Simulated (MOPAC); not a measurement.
# CBrCl3 (bromotrichloromethane) at PM7-HH

Aim: a geometry optimisation of CBrCl3 (bromotrichloromethane). 

The calculation is run with MOPAC 23.2.5.

8 further runs of the same task are left out: 1 that didn't finish, 7 set aside as unsound or not needed.

## (1) The molecule

CBrCl3 has 5 atoms, charge 0, and is taken as a singlet. As SMILES, `ClC(Cl)(Cl)Br`. All atoms were displaced at random from a relaxed shape. The run starts from this shape.

Bond lengths: Cl1–C2 1.747 Å, C2–Cl3 1.761 Å, C2–Cl4 1.754 Å, C2–Br5 1.952 Å. Angles: Cl1–C2–Cl3 109.8°, Cl1–C2–Cl4 110.4°, Cl1–C2–Br5 109.2°, Cl3–C2–Cl4 109.7°, Cl3–C2–Br5 108.4°, Cl4–C2–Br5 109.3°.

## (2) A geometry optimisation at PM7-HH

input.mop

```
GRADIENTS MULLIK EF CYCLES=300 DISP GNORM=0.02 PM7-HH THREADS=1 AUX(PRECISION=6)
PM7-HH optimise

Cl     0.188329 +1    -0.498633 +1     1.696923 +1
C     -0.020037 +1    -0.053121 +1     0.020689 +1
Cl    -1.690604 +1     0.421861 +1    -0.267438 +1
Cl     0.402170 +1    -1.395711 +1    -1.025515 +1
Br     1.131641 +1     1.468765 +1    -0.388558 +1
```

Command:

```bash
$ mopac input.mop
```

**Question.** What will come out? Wanted: total energy at the end; dipole moment; HOMO energy; LUMO energy; HOMO–LUMO gap; dispersion energy; heat of formation.

Answer, from the run:

At PM7-HH:

```
               quantity          value
total energy at the end   -42.09453 Eh
          dipole moment         0.55 D
            HOMO energy      -11.25 eV
            LUMO energy       -1.57 eV
          HOMO–LUMO gap        9.68 eV
      dispersion energy   -1.10 kJ/mol
      heat of formation  -9.3 kcal/mol
```

In words: At the final geometry: Bond lengths: Cl1–C2 1.758 Å, C2–Cl3 1.758 Å, C2–Cl4 1.758 Å, C2–Br5 1.960 Å. Angles: Cl1–C2–Cl3 108.4°, Cl1–C2–Cl4 108.4°, Cl1–C2–Br5 110.5°, Cl3–C2–Cl4 108.4°, Cl3–C2–Br5 110.5°, Cl4–C2–Br5 110.5°. The optimisation took 12 steps and changed the energy by -0.020 eV. The measured heat of formation at 298 K is -10.3 kcal/mol (Active Thermochemical Tables); the method is off by +1.0 kcal/mol.

**Sources of the measured values.**

From Active Thermochemical Tables, for the gas at 298.15 K: heat of formation -10.3 kcal/mol.

The MOPAC run behind this (5 atoms in its input) took 0.12 s (wall time) on one thread of Arm Neoverse N1. The host was shared, so the time is rough.
